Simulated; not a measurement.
# ZrB2: a listed cell, distorted in several ways, part 2 of 2

Aim: see how energy, forces, stress and gap of ZrB2 answer to random distortions, further strains and shifts, distortions that keep the symmetry. Nothing is relaxed unless a step says so.

DFT PBEsol, scalar-relativistic, plane waves, PAW.

**6. A distortion of lower symmetry**

What differs from the listed cell: strain xx, yy, zz, yz, xz, xy = +1.4, -3.0, +4.6, -0.6, +0.4, +3.8 %; atoms moved by 0.25 Å root mean square, at most 0.27 Å.

File input.yaml:

```yaml
crystal:
  lattice:
    - [3.2087084731, 0.1199218434, 0.0113623494]
    - [-1.5004988738, 2.5989446809, -0.0227026]
    - [0.0126368, -0.0218592, 3.6830112]
  atoms:
    - { symbol: Zr, position: [0.0, -0.0431387519, 0.0651267676] }
    - { symbol: B, position: [0.4066218622, 0.7248803071, 0.4674366162] }
    - { symbol: B, position: [0.5933781378, 0.3182584448, 0.4674366162] }
basis:
  ecutwfc: 420
kpoints:
  mp_grid: { grid: [14, 14, 10] }
hamiltonian:
  xc: pbesol
scf:
  occupations: { method: gaussian, width: 0.1 }
output:
  forces: true
  stress: true
  eigenvalues: true
```

Log, cut to the lines that bear on the results:

```text
Warning: 1 symmetry operations that the atoms keep within the bar at which the run's group was sought (crystal.symmetry.tolerance 1.0e-5, or twice it) were not taken beside the 1 unitary ones that the detection took (of a slab, those that keep its plane). If the more symmetric cell is [...]
Warning: RAYON_NUM_THREADS=1 ignored (pool sized by the plan → 1); use --threads N
[...]
Pseudopotentials: kind: paw
Pseudopotential: Zr, paw, valence charge 12, recommended cutoff 420 eV (normal), Zr.paw
Pseudopotential: B, paw, valence charge 3, recommended cutoff 420 eV (normal), B.paw
Functional definition: PBEsol
[...]
Crystal: 3 atoms, lattice volume = 31.375 Å³
Basis set: ecut = 420 eV, 605 PW (Γ), exchange–correlation on 48×48×50 points (8 copies of the dense FFT grid, shifted against one another)
Bands: 13, of which v1, the nominal top of the filled ones, is band 9 counted from 1 (8 counted from 0)
Symmetry: 1 space group operations
Space group: P1 (ITA 1), of the structure as read, at distance tolerance 3.2e-5 Å
k-points: 984 of 1960 (time reversal used)
[...]
SCF iter   1: F=—  HF=-4435.330942 eV  |F-HF|=—  |Δ(HF+E_count)|=         —  Δρ=7.35e-3  dr2=2.64e-2  ethr=1.77e-3  ⟨swp⟩=5.1  Hψ=64776  notcnv=0
[...]
SCF iter   7: F=-4435.323591 eV  HF=-4435.323591 eV  |F-HF|=8.60e-9  |Δ(HF+E_count)|=   5.11e-8  Δρ=7.98e-6  dr2=1.61e-8  ethr=5.56e-10  ⟨swp⟩=4.8  Hψ=52355  notcnv=0
[...]
SCF converged after 7 iterations
Free energy (F): -4435.323591 eV
[...]
E sigma→0 (E₀):  -4435.322887 eV
Entropy (-TS):   -0.001409 eV (-0.470 meV/atom)
Fermi energy:    14.934813 eV
[...]
--- Forces (eV/Å), atoms counted from 1 ---
  atom   1  Zr    -1.08499075     1.87954232    -4.66902015
  atom   2  B     -1.85680854    -2.32495854     2.33452542
  atom   3  B      2.94179233     0.44542746     2.33447566
[...]
--- Stress (GPa, compression-positive) ---
       25.387978      -8.235314       4.926554
       -8.235313      34.896771      -8.536400
        4.926557      -8.536406      -1.023488
  P = ⅓ Tr σ = 19.7538 GPa (197.538 kbar)
--- Band table (eV; the first three rows and the last of 984) ---
  k-point 0: bands = ["-33.2704", "-11.5943", "-11.0845", "-10.7297", "2.7107", "10.7508", "11.2729", "13.4921", "14.5641", "15.3263", "18.0420", "18.6823", "19.4870"]
[...]
```

Run time: 40 s. Hardware: 1 thread of an Arm CPU, shared host; peak memory 0.73 GiB.

Sizes of the forces (eV/Å): Zr1 5.15, B2 3.78, B3 3.78.

**7. A change within a subgroup**

Against the listed cell: strain xx, yy, zz, yz, xz, xy = -0.4, -3.2, -0.1, +1.4, +0.4, +1.0 %; atoms moved by 0.10 Å root mean square, at most 0.12 Å.

File input.yaml:

```yaml
crystal:
  lattice:
    - [3.1531943762, 0.0304156483, 0.0128815493]
    - [-1.550256464, 2.6375305953, 0.0310556984]
    - [0.0143264, 0.0481536, 3.5177472]
  atoms:
    - { symbol: Zr, position: [0.0, 0.0, 0.0] }
    - { symbol: B, position: [0.3541864115, 0.6512870813, 0.4797876353] }
    - { symbol: B, position: [0.6458135885, 0.3487129187, 0.5202123647] }
basis:
  ecutwfc: 420
kpoints:
  mp_grid: { grid: [14, 14, 10] }
hamiltonian:
  xc: pbesol
scf:
  occupations: { method: gaussian, width: 0.1 }
output:
  forces: true
  stress: true
  eigenvalues: true
```

Log, cut to the lines that bear on the results:

```text
Warning: RAYON_NUM_THREADS=1 ignored (pool sized by the plan → 1); use --threads N
[...]
Pseudopotentials: kind: paw
Pseudopotential: Zr, paw, valence charge 12, recommended cutoff 420 eV (normal), Zr.paw
Pseudopotential: B, paw, valence charge 3, recommended cutoff 420 eV (normal), B.paw
Functional definition: PBEsol
[...]
Crystal: 3 atoms, lattice volume = 29.416 Å³
Basis set: ecut = 420 eV, 559 PW (Γ), exchange–correlation on 48×48×48 points (8 copies of the dense FFT grid, shifted against one another)
Bands: 13, of which v1, the nominal top of the filled ones, is band 9 counted from 1 (8 counted from 0)
Symmetry: 2 space group operations
Space group: P-1 (ITA 2), of the structure as read, at distance tolerance 3.1e-5 Å
k-points: 984 of 1960
[...]
SCF iter   1: F=—  HF=-4436.775458 eV  |F-HF|=—  |Δ(HF+E_count)|=         —  Δρ=4.71e-3  dr2=8.61e-3  ethr=1.77e-3  ⟨swp⟩=4.9  Hψ=63855  notcnv=0
[...]
SCF iter   6: F=-4436.772841 eV  HF=-4436.772841 eV  |F-HF|=1.49e-8  |Δ(HF+E_count)|=   1.11e-7  Δρ=9.52e-6  dr2=1.87e-8  ethr=5.56e-10  ⟨swp⟩=4.5  Hψ=46956  notcnv=0
[...]
SCF converged after 6 iterations
Free energy (F): -4436.772841 eV
[...]
E sigma→0 (E₀):  -4436.772233 eV
Entropy (-TS):   -0.001217 eV (-0.406 meV/atom)
Fermi energy:    16.363569 eV
[...]
--- Forces (eV/Å), atoms counted from 1 ---
  atom   1  Zr     0.00000000     0.00000000     0.00000000
  atom   2  B     -2.94766762     1.72722488     0.79128749
  atom   3  B      2.94766762    -1.72722488    -0.79128749
[...]
--- Stress (GPa, compression-positive) ---
       11.784611      -6.648635      -2.395717
       -6.648635      21.793443      -7.755256
       -2.395716      -7.755257       2.921262
  P = ⅓ Tr σ = 12.1664 GPa (121.664 kbar)
--- Band table (eV; the first three rows and the last of 984) ---
  k-point 0: bands = ["-31.9685", "-10.2417", "-9.6145", "-9.5076", "3.4862", "13.0294", "13.6406", "13.9781", "14.5803", "19.6660", "20.0299", "20.0992", "20.3928"]
[...]
```

It took 19 s on 1 thread of an Arm CPU, shared host; peak memory 0.61 GiB.

Sizes of the forces (eV/Å): Zr1 0.00, B2 3.51, B3 3.51.

**8. A change within a subgroup**

What differs from the listed cell: strain xx, yy, zz, yz, xz, xy = -1.9, -0.7, -2.5, +0.0, -0.5, +0.0 %; atoms moved by 0.25 Å root mean square, at most 0.35 Å.

File input.yaml:

```yaml
crystal:
  lattice:
    - [3.1034405789, 0.0, -0.0142741492]
    - [-1.5517202895, 2.7212900855, 0.0071370746]
    - [-0.0158752, 0.0, 3.432352]
  atoms:
    - { symbol: Zr, position: [0.0205317185, 0.0, 0.0987175198] }
    - { symbol: B, position: [0.322188828, 0.6649093746, 0.4506412401] }
    - { symbol: B, position: [0.6572794535, 0.3350906254, 0.4506412401] }
basis:
  ecutwfc: 420
kpoints:
  mp_grid: { grid: [14, 14, 10] }
hamiltonian:
  xc: pbesol
scf:
  occupations: { method: gaussian, width: 0.1 }
output:
  forces: true
  stress: true
  eigenvalues: true
```

Log, cut to the lines that bear on the results:

```text
Warning: RAYON_NUM_THREADS=1 ignored (pool sized by the plan → 1); use --threads N
[...]
Pseudopotentials: kind: paw
Pseudopotential: Zr, paw, valence charge 12, recommended cutoff 420 eV (normal), Zr.paw
Pseudopotential: B, paw, valence charge 3, recommended cutoff 420 eV (normal), B.paw
Functional definition: PBEsol
[...]
Crystal: 3 atoms, lattice volume = 28.987 Å³
Basis set: ecut = 420 eV, 563 PW (Γ), exchange–correlation on 48×48×48 points (8 copies of the dense FFT grid, shifted against one another)
Bands: 13, of which v1, the nominal top of the filled ones, is band 9 counted from 1 (8 counted from 0)
Symmetry: 2 space group operations
Space group: Cm (ITA 8), of the structure as read, at distance tolerance 3.1e-5 Å
k-points: 534 of 1960 (time reversal used)
[...]
SCF iter   1: F=—  HF=-4434.644689 eV  |F-HF|=—  |Δ(HF+E_count)|=         —  Δρ=1.09e-2  dr2=5.69e-2  ethr=1.77e-3  ⟨swp⟩=5.3  Hψ=38171  notcnv=0
[...]
SCF iter   6: F=-4434.627074 eV  HF=-4434.627074 eV  |F-HF|=3.05e-8  |Δ(HF+E_count)|=   1.64e-7  Δρ=1.36e-5  dr2=4.33e-8  ethr=5.56e-10  ⟨swp⟩=6.0  Hψ=33075  notcnv=0
[...]
SCF converged after 6 iterations
Free energy (F): -4434.627074 eV
[...]
E sigma→0 (E₀):  -4434.625046 eV
Entropy (-TS):   -0.004056 eV (-1.352 meV/atom)
Fermi energy:    16.655145 eV
[...]
--- Forces (eV/Å), atoms counted from 1 ---
  atom   1  Zr    -2.72947803    -0.00000000    -9.76633019
  atom   2  B      1.36472561    -0.15619056     4.88315017
  atom   3  B      1.36472561     0.15619056     4.88315017
[...]
--- Stress (GPa, compression-positive) ---
       51.344903       0.000000      17.026900
        0.000000      44.581385       0.000000
       17.026897       0.000000      40.734512
  P = ⅓ Tr σ = 45.5536 GPa (455.536 kbar)
--- Band table (eV; the first three rows and the last of 534) ---
  k-point 0: bands = ["-31.4963", "-9.8800", "-9.2606", "-9.2318", "4.0780", "11.4413", "12.4923", "12.5645", "17.9589", "18.3681", "18.6295", "20.4064", "22.3434"]
[...]
```

It took 19 s on 1 thread of an Arm CPU, shared host; peak memory 0.51 GiB.

**9. A change within the space group**

Against the listed cell: strain xx, yy, zz, yz, xz, xy = +1.1, +1.1, -4.9, +0.0, +0.0, +0.0 %.

File input.yaml:

```yaml
crystal:
  lattice:
    - [3.1997831736, 0.0, 0.0]
    - [-1.5998915868, 2.771093515, 0.0]
    - [0.0, 0.0, 3.3474848]
  atoms:
    - { symbol: Zr, position: [0.0, 0.0, 0.0] }
    - { symbol: B, position: [0.3333333333, 0.6666666667, 0.5] }
    - { symbol: B, position: [0.6666666667, 0.3333333333, 0.5] }
basis:
  ecutwfc: 420
kpoints:
  mp_grid: { grid: [15, 15, 12] }
hamiltonian:
  xc: pbesol
scf:
  occupations: { method: gaussian, width: 0.1 }
output:
  forces: true
  stress: true
  eigenvalues: true
```

Log, cut to the lines that bear on the results:

```text
Warning: RAYON_NUM_THREADS=1 ignored (pool sized by the plan → 1); use --threads N
[...]
Pseudopotentials: kind: paw
Pseudopotential: Zr, paw, valence charge 12, recommended cutoff 420 eV (normal), Zr.paw
Pseudopotential: B, paw, valence charge 3, recommended cutoff 420 eV (normal), B.paw
Functional definition: PBEsol
[...]
Crystal: 3 atoms, lattice volume = 29.682 Å³
Basis set: ecut = 420 eV, 575 PW (Γ), exchange–correlation on 48×48×48 points (8 copies of the dense FFT grid, shifted against one another)
Bands: 13, of which v1, the nominal top of the filled ones, is band 9 counted from 1 (8 counted from 0)
Symmetry: 24 space group operations
Space group: P6/mmm (ITA 191), of the structure as read, at distance tolerance 3.1e-5 Å
k-points: 189 of 2700
[...]
SCF iter   1: F=—  HF=-4437.140064 eV  |F-HF|=—  |Δ(HF+E_count)|=         —  Δρ=5.06e-3  dr2=1.17e-2  ethr=1.77e-3  ⟨swp⟩=4.9  Hψ=12260  notcnv=0
[...]
the search or the solves at the SCF's close seem to have found levels that the self-consistency loop had missed (the run counts 1). By its estimate they hold under 1e-12 electrons; where the run keeps them, the occupations were computed again with them
[...]
SCF converged after 6 iterations
Free energy (F): -4437.136247 eV
[...]
E sigma→0 (E₀):  -4437.135452 eV
Entropy (-TS):   -0.001592 eV (-0.531 meV/atom)
Fermi energy:    16.301951 eV
[...]
--- Forces (eV/Å), atoms counted from 1 ---
  atom   1  Zr    -0.00000000    -0.00000000     0.00000000
  atom   2  B     -0.00000000    -0.00000000    -0.00000000
  atom   3  B      0.00000000     0.00000000     0.00000000
[...]
--- Stress (GPa, compression-positive) ---
       -2.635800       0.000000      -0.000000
       -0.000000      -2.635800      -0.000000
       -0.000000      -0.000000      18.064157
  P = ⅓ Tr σ = 4.2642 GPa (42.642 kbar)
--- Band table (eV; the first three rows and the last of 189) ---
  k-point 0: bands = ["-32.0109", "-10.1967", "-9.7411", "-9.7411", "3.5109", "13.1499", "13.1499", "13.7342", "14.5153", "19.8340", "19.8340", "20.5206", "21.1517"]
[...]
```

Wall time 5.2 s (1 thread of an Arm CPU, shared host); peak memory 0.34 GiB.

**10. Results**

What follows sums up all 2 parts.

| step | case | energy (meV/atom) | pressure (GPa) | largest force (eV/Å) | gap on the mesh (eV) |
| --- | --- | --- | --- | --- | --- |
| 2 | a change within the space group | +0.0 | 21.2 | 0.00 | 0.00 |
| 3 | random moves and strain, cell strained | -58.2* | -3.3 | 0.68 | 0.00 |
| 4 | a distortion that keeps the symmetry | -3.8* | -9.4 | 0.00 | 0.00 |
| 5 | a distortion of lower symmetry | +976.7* | 64.7 | 10.01 | 0.00 |
| 6 | a distortion of lower symmetry | +559.3* | 19.8 | 5.15 | 0.00 |
| 7 | a change within a subgroup | +76.1* | 12.2 | 3.51 | 0.00 |
| 8 | a change within a subgroup | +791.9* | 45.6 | 10.14 | 0.00 |
| 9 | a change within the space group | -44.9* | 4.3 | 0.00 | 0.00 |

Energies are counted from step 2, with the smearing taken to zero; a star marks another k mesh, which can shift energies by itself, so starred rows don't rank against the others. A gap of 0.00 means none on the mesh at this level.

What this shows: Among the distorted cells of the listed formula and level the largest force, 10.14 eV/Å, acts on Zr1 in step 8. The distorted cells of the listed formula and level show no gap on the mesh.
